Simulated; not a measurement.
# HfN: a N vacancy, part 2 of 4

Aim: put a N vacancy into a supercell of HfN (P6_3/mmc host), relax it, and see where its spin, its levels and any extra charge sit.

DFT PBE, scalar-relativistic, plane waves, PAW. The steps go on from the part before.

**4. The neutral defect**

Contents of input.yaml:

```yaml
crystal:
  lattice:
    - [-4.700862, 2.714044, 5.416768]
    - [4.700862, -2.714044, 5.416768]
    - [4.700862, 8.142132, -5.416767]
  atoms:
    - { symbol: Hf, position: [0.5408314098, 0.2068858944, 0.0002304847] }
    - { symbol: Hf, position: [0.0427330606, 0.7040769202, 0.000258975], spin: 0.2 }
    - { symbol: Hf, position: [0.8735438345, 0.0452873733, 0.1702723174], spin: 0.2 }
    - { symbol: Hf, position: [0.3729169588, 0.5395857099, 0.1663272788] }
    - { symbol: Hf, position: [0.2075867277, 0.8762942908, 0.3322174551] }
    - { symbol: Hf, position: [0.7092990707, 0.3764466019, 0.3345920067] }
    - { symbol: Hf, position: [0.5409610934, 0.7092401217, 0.5000140504] }
    - { symbol: Hf, position: [0.0413045492, 0.2095352478, 0.5006071474] }
    - { symbol: Hf, position: [0.875814301, 0.5443076348, 0.668379982] }
    - { symbol: Hf, position: [0.3750624488, 0.0420752441, 0.6659573576] }
    - { symbol: Hf, position: [0.2069809844, 0.3734736219, 0.8342314248] }
    - { symbol: Hf, position: [0.7036594966, 0.875241148, 0.8302559032], spin: 0.2 }
    - { symbol: Hf, position: [0.9577508661, 0.2971658543, 0.0002937673], spin: 0.2 }
    - { symbol: Hf, position: [0.459659342, 0.7943242973, 0.0003229426] }
    - { symbol: Hf, position: [0.2968337472, 0.1259798804, 0.1702797188], spin: 0.2 }
    - { symbol: Hf, position: [0.7935134137, 0.6277331364, 0.1663169874] }
    - { symbol: Hf, position: [0.6254425895, 0.9591114608, 0.3345799298] }
    - { symbol: Hf, position: [0.1247043739, 0.4568875352, 0.332174113] }
    - { symbol: Hf, position: [0.9591996391, 0.7916621678, 0.4999403825] }
    - { symbol: Hf, position: [0.4595350323, 0.2919628495, 0.5005329561] }
    - { symbol: Hf, position: [0.2912379934, 0.6247436255, 0.6659574595] }
    - { symbol: Hf, position: [0.7929265146, 0.124913697, 0.6683279579] }
    - { symbol: Hf, position: [0.62759623, 0.4616525254, 0.8342322566] }
    - { symbol: Hf, position: [0.1269871444, 0.955963308, 0.8302903346], spin: 0.2 }
    - { symbol: "N", position: [0.5002338938, 0.5005964554, 0.0002660385] }
    - { symbol: "N", position: [0.3352581643, 0.8320241254, 0.1668808497] }
    - { symbol: "N", position: [0.8316841849, 0.3357864203, 0.1668305784] }
    - { symbol: "N", position: [0.666642093, 0.6670636145, 0.3331978161] }
    - { symbol: "N", position: [0.1676819064, 0.1680172286, 0.3351566258] }
    - { symbol: "N", position: [0.0002516526, 0.50059748, 0.500267029] }
    - { symbol: "N", position: [0.5002575459, 0.000610167, 0.5002856645] }
    - { symbol: "N", position: [0.3338605526, 0.3341452902, 0.6673678661] }
    - { symbol: "N", position: [0.832873073, 0.8331941715, 0.6654261339] }
    - { symbol: "N", position: [0.665216762, 0.1692026173, 0.8336703021] }
    - { symbol: "N", position: [0.1687838046, 0.66542587, 0.8336894168] }
    - { symbol: "N", position: [0.2448422247, 0.2446175963, 0.0003186173] }
    - { symbol: "N", position: [0.7556741785, 0.7566603387, 0.0002594989] }
    - { symbol: "N", position: [0.5832781607, 0.0836844345, 0.1663405658] }
    - { symbol: "N", position: [0.08418621, 0.5846151565, 0.1681959846] }
    - { symbol: "N", position: [0.9169508434, 0.9165630319, 0.3334576549] }
    - { symbol: "N", position: [0.4167231638, 0.4179148507, 0.3334336477] }
    - { symbol: "N", position: [0.2497522391, 0.7501327146, 0.4993376934] }
    - { symbol: "N", position: [0.7507296193, 0.2510735889, 0.5012019591] }
    - { symbol: "N", position: [0.5837805271, 0.5833090674, 0.6671202654] }
    - { symbol: "N", position: [0.0835677688, 0.0846369185, 0.6670867603] }
    - { symbol: "N", position: [0.9163091319, 0.4166360995, 0.8323565848] }
    - { symbol: "N", position: [0.4172382292, 0.9175198588, 0.834216106] }
magnetization:
  spin_polarized: true
basis:
  ecutwfc: 420
  fft_grid_basis: typed
kpoints:
  mp_grid: { grid: [2, 2, 2] }
hamiltonian:
  xc: pbe
  pseudopotentials: { kind: paw }
scf:
  occupations: { method: gaussian, width: 0.05 }
output:
  forces: true
  stress: false
  eigenvalues: true
  bader: true
  write_density: true
  volumetric_format: npy
  populations: true
```

Started as:

```bash
$ dft run input.yaml --threads 8 --pin off --max-ram 16384MiB --backend cpu --events-out ev --progress --plain --runs-dir out
```

Standard output:

```text
Warning: RAYON_NUM_THREADS=8 ignored (pool sized by the plan → 8); use --threads N
[... 9 set-up lines as earlier in the session ...]
Crystal: 47 atoms, lattice volume = 552.872 Å³
Basis set: ecut = 420 eV, 10751 PW (Γ), exchange–correlation on 108×108×150 points (8 copies of the dense FFT grid, shifted against one another)
Bands: 445, of which v1, the nominal top of the filled ones, is band 370 counted from 1 (369 counted from 0)
[... 2 set-up lines as earlier in the session ...]
Magnetic group: BNS 1.1 (UNI 1), of the structure as read, at distance tolerance 8.2e-5 Å
k-points: 8
[... 5 set-up lines as earlier in the session ...]
Initial density: superposition of atomic densities (chi_scale 0.1, normalization cell, long waves kept (reshape's long-wave potential 0.26 eV rms))
Starting moments: Σ|m| = 1.2 μB on 6 of 47 sites
[... 2 set-up lines as earlier in the session ...]
iter 1 solved again at ethr=2.77e-3 eV; its pass at ethr=3.10e-3 eV (dr2=2.05e1 eV) is discarded
SCF iter   1: F=—  HF=-386220.846060 eV  |F-HF|=—  |Δ(HF+E_count)|=         —  Δρ=2.56e-2 (↑2.49e-2 ↓2.56e-2)  dr2=2.04e1  dr2_m=2.29e-2  M=0.095 μB ∫|m|=0.204 μB  β_m=0.30  ethr=2.77e-3  ⟨swp⟩=2.0  Hψ=29328  notcnv=0
Mixer restart at iter 1: flushing history
preconditioner: auto → Kerker (q_TF=auto, 2.863 Å⁻¹)  [metal: Δε(μ)=0.016 eV  Ē_g=18.177 eV  σ=0.050 eV  W_gap=0.18  n_scr=204 (ndim 8)  ℏωp=41.5 eV  f_vac=0.000  D(μ)=11.80/eV (n_scr^D=76)]
spin=Collinear: Kerker preconditioning applied to the charge; magnetization (m = ρ↑ − ρ↓) channel mixes plain (no charge-response kernel on spin).
SCF iter   2: F=—  HF=-386220.411811 eV  |F-HF|=—  |Δ(HF+E_count)|=   4.34e-1  Δρ=1.91e-2 (↑1.86e-2 ↓1.91e-2)  dr2=1.30e1  dr2_m=1.14e-2  M=0.107 μB ∫|m|=0.176 μB  β_m=0.65  ethr=2.76e-3  ⟨swp⟩=1.0  Hψ=7120  notcnv=0
SCF iter   3: F=—  HF=-386219.854767 eV  |F-HF|=—  |Δ(HF+E_count)|=   5.57e-1  Δρ=3.74e-3 (↑3.69e-3 ↓3.74e-3)  dr2=1.62e0  dr2_m=1.06e-4  M=0.058 μB ∫|m|=0.073 μB  β_m=0.65  ethr=1.76e-3  ⟨swp⟩=2.8  Hψ=14495  notcnv=0  defer=322
SCF iter   4: F=—  HF=-386219.697117 eV  |F-HF|=—  |Δ(HF+E_count)|=   1.58e-1  Δρ=2.17e-3 (↑2.16e-3 ↓2.17e-3)  dr2=1.10e-1  dr2_m=5.74e-5  M=0.021 μB ∫|m|=0.028 μB  β_m=0.60  ethr=2.20e-4  ⟨swp⟩=2.0  Hψ=11276  notcnv=0  defer=1060
SCF iter   5: F=—  HF=-386219.727627 eV  |F-HF|=—  |Δ(HF+E_count)|=   3.05e-2  Δρ=1.25e-3 (↑1.24e-3 ↓1.25e-3)  dr2=3.57e-2  dr2_m=1.79e-5  M=0.017 μB ∫|m|=0.022 μB  β_m=0.70  ethr=1.49e-5  ⟨swp⟩=2.0  Hψ=11932  notcnv=0  defer=1060
SCF iter   6: F=—  HF=-386219.747950 eV  |F-HF|=—  |Δ(HF+E_count)|=   2.03e-2  Δρ=5.27e-4 (↑5.27e-4 ↓5.25e-4)  dr2=9.53e-3  dr2_m=1.09e-6  M=0.011 μB ∫|m|=0.013 μB  β_m=0.85  ethr=4.84e-6  ⟨swp⟩=2.0  Hψ=12744  notcnv=0  defer=1060
SCF iter   7: F=—  HF=-386219.746117 eV  |F-HF|=—  |Δ(HF+E_count)|=   1.83e-3  Δρ=1.89e-4 (↑1.89e-4 ↓1.87e-4)  dr2=2.07e-3  dr2_m=2.65e-7  M=0.006 μB ∫|m|=0.007 μB  β_m=0.83  ethr=1.29e-6  ⟨swp⟩=2.0  Hψ=12750  notcnv=0  defer=1060
SCF iter   8: F=—  HF=-386219.745782 eV  |F-HF|=—  |Δ(HF+E_count)|=   3.35e-4  Δρ=6.75e-5 (↑6.75e-5 ↓6.75e-5)  dr2=4.66e-4  dr2_m=7.30e-8  M=0.003 μB ∫|m|=0.004 μB  β_m=0.73  ethr=2.80e-7  ⟨swp⟩=2.0  Hψ=11132  notcnv=0  defer=1064
SCF iter   9: F=—  HF=-386219.745558 eV  |F-HF|=—  |Δ(HF+E_count)|=   2.23e-4  Δρ=5.51e-5 (↑5.46e-5 ↓5.51e-5)  dr2=1.14e-4  dr2_m=4.57e-8  M=0.002 μB ∫|m|=0.003 μB  β_m=0.80  ethr=6.30e-8  ⟨swp⟩=2.0  Hψ=12749  notcnv=0  defer=1073
SCF iter  10: F=—  HF=-386219.745554 eV  |F-HF|=—  |Δ(HF+E_count)|=   3.79e-6  Δρ=2.18e-5 (↑2.17e-5 ↓2.18e-5)  dr2=1.52e-5  dr2_m=1.46e-8  M=0.001 μB ∫|m|=0.002 μB  β_m=0.84  ethr=1.54e-8  ⟨swp⟩=2.0  Hψ=11468  notcnv=0  defer=1073
SCF iter  11: F=—  HF=-386219.745552 eV  |F-HF|=—  |Δ(HF+E_count)|=   2.86e-6  Δρ=7.85e-6 (↑7.82e-6 ↓7.85e-6)  dr2=1.66e-6  dr2_m=4.98e-9  M=0.001 μB ∫|m|=0.001 μB  β_m=0.92  ethr=2.06e-9  ⟨swp⟩=2.0  Hψ=12760  notcnv=0  defer=1073
SCF iter  12: F=—  HF=-386219.745551 eV  |F-HF|=—  |Δ(HF+E_count)|=   4.57e-7  Δρ=2.82e-6 (↑2.82e-6 ↓2.76e-6)  dr2=4.18e-7  dr2_m=1.51e-9  M=0.000 μB ∫|m|=0.001 μB  β_m=0.96  ethr=2.25e-10  ⟨swp⟩=2.1  Hψ=12904  notcnv=0  defer=1074
SCF iter  13: F=—  HF=-386219.745551 eV  |F-HF|=—  |Δ(HF+E_count)|=   2.91e-9  Δρ=1.67e-6 (↑1.67e-6 ↓1.66e-6)  dr2=1.05e-7  dr2_m=5.31e-10  M=0.000 μB ∫|m|=0.000 μB  β_m=0.79  ethr=5.66e-11  ⟨swp⟩=2.0  Hψ=13038  notcnv=0  defer=1074
SCF iter  14: F=-386219.745551 eV  HF=-386219.745551 eV  |F-HF|=3.52e-8  |Δ(HF+E_count)|=   5.44e-8  Δρ=7.70e-7 (↑7.66e-7 ↓7.70e-7)  dr2=1.55e-8  dr2_m=2.83e-10  M=0.000 μB ∫|m|=0.000 μB  ethr=1.35e-11  ⟨swp⟩=11.0  Hψ=35629  notcnv=0
SCF 1 converged in 14 iterations: F = -386219.745551 eV  dr2 = 1.55e-8
WARN: the starting moments were not kept: the SCF closed with an absolute magnetisation of 2.6e-4 μB, where they sum to 1.2 μB in size (6 sites). That is at most 0.1 of that sum. Measured as dr2_m measures the in/out step, that magnetisation stands 1.2e-9 eV from none, at or under the dr2_threshold of 1.0e-7 eV: it is no larger than a step whose dr2_m would equal this threshold. The system may hold no moment; this SCF shows only that its start led to no more than that. To try another start: raise the starting moments (crystal.atoms[].spin, magnetization.per_species, magnetization.initial_magnetization, or on a non-collinear deck that types none of these the spinor_matrix: blocks that start its atoms; where the total moment is fixed, keep their sum and leave initial_magnetization as it is; typed ones take the place of any that the run laid by itself, positive ones on a crystal's lanthanoids without a Hubbard term where scf.initial_density.shell_occupations: [] is typed) or, if the notice of its spin-set hold's release reads "site moments contracting" or "site moments show no strong build", lengthen the hold (scf.mixing.spin_hold: { on: { confirm: 4 } }). Each may lead to a state that holds a moment. A second SCF, from the converged charge density, with the starting moments and any scf.initial_density.shell_occupations laid on it anew, would have followed, and was not run: the deck does not ask for one (magnetization.retry_lost_moments is false, the default). To let it run, set magnetization.retry_lost_moments: true and run the deck again, where that key's refused combinations let it; where memory then withholds it, that run's warning says so.
SCF converged after 14 iterations
Magnetization: 0.0002 μB (369.5001 up, 369.4999 down)
Absolute magnetization: 0.0003 μB (∫|ρ↑−ρ↓|, with the PAW one-centre terms)
Spin contamination: 0.0000 ħ² per cell (⟨S²⟩ above its minimum at these occupations)
Per-site moments (μB) at R_I (Å): [(3.7984913370895762e-6, 0.9256141251714638), (3.7682266009523066e-6, 0.9234888922442658), (2.414301860952722e-6, 0.9212476287187085), (4.500307799450483e-6, 0.9256855688346618), (1.1544015791760573e-6, 0.9277643587183861), (1.226680857174807e-6, 0.9289450374638447), (8.344282343981234e-7, 0.9295664929469135), (8.342771615552092e-7, 0.9295754307118208), (1.1039732093689128e-6, 0.9279656916726552), (1.1905891933783495e-6, 0.9287728209229514), (4.459928304502711e-6, 0.9259189920916663), (2.376912986573602e-6, 0.9215390179986679), (3.661196450683866e-6, 0.9235375261715988), (3.693020039723456e-6, 0.9256165359443005), (2.2943822976327853e-6, 0.9215893053819398), (4.370221222915506e-6, 0.9259086442123939), (1.167417549581325e-6, 0.9288724403604586), (1.083104268592444e-6, 0.928088233507682), (8.448034548146799e-7, 0.9295121297099707), (8.42772954222896e-7, 0.929530088154688), (1.2135264076807139e-6, 0.9290392775666345), (1.149353149248365e-6, 0.9278208234382289), (4.418585905075402e-6, 0.925672479190222), (2.3464230213367774e-6, 0.9212302343074293), (-1.7969790903659175e-6, 0.9359315781902424), (-1.3527547456569207e-6, 0.9313000925250203), (-1.3509203887045636e-6, 0.9313079533343588), (4.3245653869780653e-7, 0.9312979950649303), (1.0877398651375355e-7, 0.9277643587183861), (-6.013254073676324e-7, 0.9289450374638447), (-6.029859923656574e-7, 0.9287728209229514), (4.3560016986855647e-7, 0.9312458296988376), (1.0970767327840047e-7, 0.9278208234382289), (-1.3522667513337932e-6, 0.9312707948307707), (-1.3612589603109634e-6, 0.9313315899647873), (6.428999111043795e-6, 0.9235375261715988), (6.427461523708687e-6, 0.9234888922442658), (5.069083130072949e-7, 0.9212476287187085), (1.5048793560206376e-6, 0.9252042505797394), (3.266495036911292e-6, 0.9259086442123939), (3.26235485031029e-6, 0.9256855688346618), (1.7974929143498986e-6, 0.9295121297099707), (1.7979350158370706e-6, 0.929530088154688), (3.2643032488916086e-6, 0.925672479190222), (3.2611658166907375e-6, 0.925900163465276), (1.5026401965020501e-6, 0.9252209819732409), (5.082527466288549e-7, 0.9212302343074293)]
Free energy (F): -386219.745551 eV
Harris-Foulkes:  -386219.745551 eV  (|F-HF|=3.52e-8)
Internal energy: -386219.722253 eV  (E = F + TS)
E sigma→0 (E₀):  -386219.733902 eV
Entropy (-TS):   -0.023298 eV (-0.496 meV/atom)
Fermi energy:    23.132694 eV
--- Per-component energies (eV) ---
  E_band       = 4181.685083
  E_kinetic    = 13241.606352
  E_local      = -114099.438958  (includes V_loc(G=0)·N_el)
  E_nonlocal   = -28806.048197
  E_hartree    = 54165.715991
  E_xc         = -8622.339178
  E_vxc        = -8203.312961  (∫ρ·V_xc dr)
  E_paw        = -169190.188490  (= ΣΔE_a)
  E_vpaw       = 33717.454251  (= ΣTr[D̂ρ^β])
  E_aug_tail   = 0.002212  (compensation charges beyond the density's cutoff)
  E_ewald      = -132909.031985
  E_smearing   = -0.023298  (= −TS)
  E_closure    = -0.000000  (closes the sum)
  Σ components = -386219.745551   (vs F -386219.745551, Δ=0.00e0)
--- Forces (eV/Å), atoms counted from 1 ---
  atom   1  Hf     0.00888614    -0.00037512     0.00059909
  atom   2  Hf    -0.00466976     0.00345539    -0.00417417
  atom   3  Hf     0.00343959    -0.00207037     0.00214130
  atom   4  Hf    -0.00859042    -0.00396685     0.00000258
  atom   5  Hf    -0.00725876     0.00003140    -0.00043414
  atom   6  Hf     0.00223256    -0.00527455     0.00400876
  atom   7  Hf     0.00545672    -0.00247800     0.00030327
  atom   8  Hf     0.00442299    -0.01217617    -0.00092393
  atom   9  Hf     0.00369044    -0.00689380    -0.00209881
  atom  10  Hf     0.01011831    -0.00103236     0.00329800
  atom  11  Hf     0.00506704     0.00481501    -0.00233737
  atom  12  Hf     0.01003053    -0.00505762    -0.00195934
  atom  13  Hf     0.00242137    -0.00253941     0.00491614
  atom  14  Hf    -0.00973687    -0.00006452    -0.00006473
  atom  15  Hf    -0.00946490     0.00716446     0.00177194
  atom  16  Hf    -0.00398600    -0.00556218     0.00230787
  atom  17  Hf    -0.00828024     0.00276198    -0.00322196
  atom  18  Hf    -0.00280251     0.00456814     0.00259091
  atom  19  Hf    -0.00359102     0.01285709     0.00097183
  atom  20  Hf    -0.00573890     0.00394747     0.00144952
  atom  21  Hf     0.00160306     0.00303857    -0.00527807
  atom  22  Hf     0.00789783     0.00090376     0.00048816
  atom  23  Hf     0.00851299     0.00380929    -0.00125031
  atom  24  Hf    -0.00499183     0.00202204    -0.00346479
  atom  25  N      0.00019218     0.00079426     0.00170884
  atom  26  N     -0.00437466    -0.00338564     0.00356137
  atom  27  N     -0.00038358    -0.00124344     0.00450576
  atom  28  N     -0.00336988    -0.00285239     0.00498164
  atom  29  N      0.00348274    -0.00294318     0.00335204
  atom  30  N      0.00080349     0.00116498     0.00002274
  atom  31  N     -0.00073711    -0.00104781     0.00002857
  atom  32  N      0.00218416     0.00198202    -0.00381998
  atom  33  N     -0.00250955    -0.00139706    -0.00414913
  atom  34  N      0.00316086     0.00343808    -0.00157157
  atom  35  N      0.00134665     0.00483198    -0.00348335
  atom  36  N     -0.00522920    -0.00281475     0.00299743
  atom  37  N      0.00250232     0.00124943    -0.00568481
  atom  38  N      0.00129751     0.00084346    -0.00467249
  atom  39  N     -0.00257411    -0.00288621    -0.00462618
  atom  40  N      0.00203124    -0.00414709    -0.00695971
  atom  41  N     -0.00226015     0.00153280    -0.00575404
  atom  42  N     -0.00025857     0.00193709     0.00169884
  atom  43  N     -0.00005533    -0.00101774    -0.00092229
  atom  44  N      0.00044945    -0.00106189     0.00555280
  atom  45  N     -0.00069635     0.00351709     0.00626235
  atom  46  N      0.00067410     0.00383814     0.00266510
  atom  47  N     -0.00034458    -0.00221580     0.00466450
  max |Σ_I F_I| component: 2.29e-7 eV/Å
--- Band table (eV; the first three rows and the last of 16) ---
[... 4 lines left out ...]
--- Löwdin populations: 47 sites ---
  site symbol       q [e]    m [muB]
     0     Hf     25.2964     0.0000
     1     Hf     25.4009     0.0000
     2     Hf     25.4003     0.0000
     3     Hf     25.2929     0.0000
     4     Hf     25.2985     0.0000
     5     Hf     25.2905     0.0000
     6     Hf     25.2883     0.0000
     7     Hf     25.2884     0.0000
     8     Hf     25.2986     0.0000
     9     Hf     25.2906     0.0000
    10     Hf     25.2931     0.0000
    11     Hf     25.4003     0.0000
    12     Hf     25.4010     0.0000
    13     Hf     25.2965     0.0000
    14     Hf     25.4003     0.0000
    15     Hf     25.2932     0.0000
    16     Hf     25.2907     0.0000
    17     Hf     25.2987     0.0000
    18     Hf     25.2883     0.0000
    19     Hf     25.2883     0.0000
    20     Hf     25.2905     0.0000
    21     Hf     25.2985     0.0000
    22     Hf     25.2930     0.0000
    23     Hf     25.4002     0.0000
    24      N      5.6712    -0.0000
    25      N      5.6463    -0.0000
    26      N      5.6463    -0.0000
    27      N      5.6549     0.0000
    28      N      5.6399    -0.0000
    29      N      5.6445    -0.0000
    30      N      5.6445    -0.0000
    31      N      5.6549     0.0000
    32      N      5.6399    -0.0000
    33      N      5.6464    -0.0000
    34      N      5.6464    -0.0000
    35      N      5.6309     0.0000
    36      N      5.6310     0.0000
    37      N      5.6272     0.0000
    38      N      5.6227     0.0000
    39      N      5.6334     0.0000
    40      N      5.6334     0.0000
    41      N      5.6488     0.0000
    42      N      5.6488     0.0000
    43      N      5.6334     0.0000
    44      N      5.6334     0.0000
    45      N      5.6227     0.0000
    46      N      5.6272     0.0000
  spilling = 0.002157 (of n_electrons = 739.000000)
--- Bader charges: 47 sites ---
  site symbol  charge [e]  shift [e]    m [muB]
     0     Hf      1.8406     0.0022     0.0000
     1     Hf      1.5367     0.0020     0.0000
     2     Hf      1.5539     0.0020     0.0000
     3     Hf      1.8414     0.0022     0.0000
     4     Hf      1.8427     0.0022     0.0000
     5     Hf      1.8445     0.0022     0.0000
     6     Hf      1.8518     0.0022     0.0000
     7     Hf      1.8519     0.0022     0.0000
     8     Hf      1.8423     0.0022     0.0000
     9     Hf      1.8441     0.0022     0.0000
    10     Hf      1.8409     0.0022     0.0000
    11     Hf      1.5536     0.0020     0.0000
    12     Hf      1.5366     0.0020     0.0000
    13     Hf      1.8405     0.0022     0.0000
    14     Hf      1.5534     0.0020     0.0000
    15     Hf      1.8408     0.0022     0.0000
    16     Hf      1.8439     0.0022     0.0000
    17     Hf      1.8421     0.0022     0.0000
    18     Hf      1.8520     0.0022     0.0000
    19     Hf      1.8520     0.0022     0.0000
    20     Hf      1.8445     0.0022     0.0000
    21     Hf      1.8425     0.0022     0.0000
    22     Hf      1.8414     0.0022     0.0000
    23     Hf      1.5540     0.0020     0.0000
    24      N     -1.8419     0.0020     0.0000
    25      N     -1.8519     0.0022     0.0000
    26      N     -1.8519     0.0022     0.0000
    27      N     -1.8372     0.0020     0.0000
    28      N     -1.8537     0.0023     0.0000
    29      N     -1.8486     0.0022     0.0000
    30      N     -1.8485     0.0022     0.0000
    31      N     -1.8372     0.0020     0.0000
    32      N     -1.8537     0.0023     0.0000
    33      N     -1.8518     0.0022     0.0000
    34      N     -1.8518     0.0022     0.0000
    35      N     -1.8766     0.0021     0.0000
    36      N     -1.8766     0.0021     0.0000
    37      N     -1.8390     0.0024     0.0000
    38      N     -1.8406     0.0025     0.0000
    39      N     -1.8398     0.0023     0.0000
    40      N     -1.8398     0.0023     0.0000
    41      N     -1.8441     0.0021     0.0000
    42      N     -1.8441     0.0021     0.0000
    43      N     -1.8398     0.0023     0.0000
    44      N     -1.8399     0.0023     0.0000
    45      N     -1.8406     0.0025     0.0000
    46      N     -1.8390     0.0024     0.0000
  estimated error of the sums over rays = 6.6e-4 e
```

Run time: 2.9 min. Hardware: 8 threads of Arm Neoverse V2, shared host; peak memory 8.7 GiB.

Density of the defect cell less that of the perfect one in a lattice plane of the grid's cell (edges 7.67 and 7.67 Å, at 0.000 of the third edge), which holds Hf and N.

Values in e/Å³, 12 rows by 12 columns:
```
-1.33 -0.42 -0.03  0.01  0.01  0.06  0.09  0.01  0.00  0.02 -0.02 -0.43
-0.20 -0.13  0.00  0.00 -0.01  0.39  1.15  0.05  0.00  0.26  0.13 -0.03
-1.62 -1.12 -0.02  0.00 -0.06 -1.12 -0.44 -0.01 -0.24  0.00  0.21 -0.04
 1.02  1.65  0.07  0.00 -0.01 -0.07 -0.05 -0.01 -0.11 -0.25 -0.01  0.02
 0.13  0.16  0.02  0.00 -0.01  0.00  0.01  0.01 -0.01 -0.01  0.01  0.01
 0.02  0.02  0.02  0.01  0.00  0.00  0.00  0.00  0.00  0.01  0.02  0.02
 0.16  0.01  0.01 -0.01 -0.01  0.00 -0.03 -0.01 -0.01  0.00  0.02  0.19
 1.38  0.03  0.00 -0.22 -0.10 -0.01 -0.03 -0.05 -0.01  0.00  0.07  1.87
-1.86 -0.04  0.21  0.00 -0.23  0.00 -0.20 -0.77 -0.04  0.00 -0.03 -1.48
-0.22 -0.03  0.11  0.21  0.00  0.03  0.79  0.17 -0.01  0.00 -0.01 -0.15
-1.33 -0.43 -0.02  0.01  0.00  0.01  0.06  0.04  0.00  0.01 -0.03 -0.42
-3.54 -1.30 -0.08  0.00  0.00  0.01  0.01  0.01  0.00  0.00 -0.08 -1.30
```
Columns run along the first of these edges and rows up along the second, over one cell in 12 and 12 even steps from the bottom left corner. Atoms in the plane (fractional): Hf at (0.54, 0.21), Hf at (0.04, 0.70), Hf at (0.96, 0.30), Hf at (0.46, 0.79), N at (0.50, 0.50), N at (0.24, 0.24), N at (0.76, 0.76).

(Part 2 of 4 ends here.)
